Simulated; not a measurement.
# LuBi3 (Pm-3m): convergence test of the k-point mesh in Python

Wanted for LuBi3 (Pm-3m): a convergence test of the k-point mesh.

Computed with an electronic-structure code through its Python package. Level of theory: DFT r2SCAN, plane waves, PAW.

**1. The system**

It takes space group Pm-3m (No. 221, cubic). Conventional cell: a = 4.940 Å, b = 4.940 Å, c = 4.940 Å, α = 90.00°, β = 90.00°, γ = 90.00°. Lu (site symmetry m-3m) is surrounded by 12 Bi at 3.49 Å. Bi (site symmetry 4/mmm) has 4 Lu at 3.49 Å and 8 Bi at 3.49 Å as nearest neighbours.

No structure file is read: the coordinates are typed or built in the script.

**2. The script**

Contents of run_kconv.py:

```python
"""k-point test for LuBi3."""

import dft as az
from ase import Atoms
from tabulate import tabulate

XC = "r2scan"
FILLING = "cold"

atoms = Atoms(
    ["Lu", "Bi", "Bi", "Bi"],
    scaled_positions=[
        [0.0, 0.0, 0.0],
        [0.0, 0.5, 0.5],
        [0.5, 0.5, 0.0],
        [0.5, 0.0, 0.5],
    ],
    cell=[
        [4.940447, 0.0, 0.0],
        [0.0, 4.940447, 0.0],
        [0.0, 0.0, 4.940447],
    ],
    pbc=True,
)
crystal = az.Crystal.from_ase(atoms)

model = (
    crystal.calculation()
    .functional(XC)
    .basis(19 * az.Ha, density_ratio=8)
    .accuracy("low")
    .occupations(FILLING, width=20 * az.meV)
    .initial_density(normalization="cell")
    .stress()
)

rows = []
for value in [(2, 2, 2), (3, 3, 3), (4, 4, 4), (5, 5, 5), (6, 6, 6)]:
    summary = model.kpoints(*value).run(threads=1).report
    rows.append((value, summary["free_energy_ev"] / len(summary["lattice"]["sites"]), summary["n_iterations"], sum(summary["stress_gpa"][i][i] for i in range(3)) / 3, summary["n_kpoints"]))

print(tabulate(rows, headers=["mesh", "F/atom (eV)", "iterations", "P (GPa)", "k-points"], floatfmt=".4f", tablefmt="grid"))

# the last row is the reference
for row in rows[:-1]:
    shift = 1000 * (row[1] - rows[-1][1])
    print(f"{row[0]}: {shift:+.2f} meV/atom" + ("  (within 5 meV)" if abs(shift) < 5 else ""))
```

**3. What the engine is handed**

The engine receives this input (first run):

```yaml
crystal:
  lattice:
    - [4.940447, 0.0, 0.0]
    - [0.0, 4.940447, 0.0]
    - [0.0, 0.0, 4.940447]
  atoms:
    - { symbol: Lu, position: [0.0, 0.0, 0.0] }
    - { symbol: Bi, position: [0.0, 0.5, 0.5] }
    - { symbol: Bi, position: [0.5, 0.5, 0.0] }
    - { symbol: Bi, position: [0.5, 0.0, 0.5] }
accuracy: low
basis:
  ecutwfc: 517.016338673772
  ecutrho_ratio: 8
kpoints:
  mp_grid:
    grid: [2, 2, 2]
hamiltonian:
  xc: r2scan
scf:
  occupations:
    method: cold
    width: 0.02
  initial_density:
    normalization: cell
output:
  stress: true
```

**4. Running it**

On the command line:

```console
$ python run_kconv.py
```

The program printed:

```text
+-----------+---------------+--------------+-----------+------------+
| mesh      |   F/atom (eV) |   iterations |   P (GPa) |   k-points |
+===========+===============+==============+===========+============+
| (2, 2, 2) |   -12994.5315 |           10 |   -1.3397 |          4 |
+-----------+---------------+--------------+-----------+------------+
| (3, 3, 3) |   -12994.2743 |           11 |   -0.2433 |          4 |
+-----------+---------------+--------------+-----------+------------+
| (4, 4, 4) |   -12994.4050 |           10 |   -1.2793 |         10 |
+-----------+---------------+--------------+-----------+------------+
| (5, 5, 5) |   -12994.3926 |           11 |   -1.3423 |         10 |
+-----------+---------------+--------------+-----------+------------+
| (6, 6, 6) |   -12994.3936 |           10 |   -1.1557 |         20 |
+-----------+---------------+--------------+-----------+------------+
(2, 2, 2): -137.91 meV/atom
(3, 3, 3): +119.31 meV/atom
(4, 4, 4): -11.42 meV/atom
(5, 5, 5): +1.01 meV/atom  (within 5 meV)
```

Run time: 70 s. Hardware: 1 thread of Arm Neoverse V1, shared host; peak memory 0.91 GiB.

**5. What changed from run to run**

The engine's inputs for some of the other runs:

Run 2, against run 1:

```diff
@@ -17 +17 @@
-    grid: [2, 2, 2]
+    grid: [3, 3, 3]
```

Run 3, against run 1:

```diff
@@ -17 +17 @@
-    grid: [2, 2, 2]
+    grid: [4, 4, 4]
```

Run 4, against run 1:

```diff
@@ -17 +17 @@
-    grid: [2, 2, 2]
+    grid: [5, 5, 5]
```

**6. Run by run**

One row for each of the 5 runs:

```
run     k mesh  energy from run 5 (meV/atom)  pressure (GPa)  SCF cycles  CPU time (s)
  1  [2, 2, 2]                       -137.91           -1.34          10           7.4
  2  [3, 3, 3]                        119.31           -0.24          11           7.7
  3  [4, 4, 4]                        -11.42           -1.28          10            14
  4  [5, 5, 5]                          1.01           -1.34          11            14
  5  [6, 6, 6]                          0.00           -1.16          10            25
```

Energies are free energies F = E - TS of the smeared occupations. 

**7. Summary of results**

```
                              quantity           value
                         runs compared               5
       last run but one, from the last  +1.01 meV/atom
within 5 meV/atom of the last run from       [5, 5, 5]
```

From 5×5×5 on it stays within 5 meV an atom of the value at 6×6×6; the first row (2×2×2) is off by 137.9 meV and the last but one by 1.01 meV. That rests on few rows after larger swings, so the series isn't shown to be converged. It goes up and down, since the sum over k-points isn't variational. The pressure moves from -1.34 to -1.16 GPa. The last run costs about 3.3 times the first. What to keep in mind:
- Pressure is positive in compression.
- Spin-orbit coupling, which matters for elements this heavy, is left out.
- This cell is a computed structure, which may not be the phase found in nature.
- Shifts are counted from the finest mesh, which is itself no proven limit.
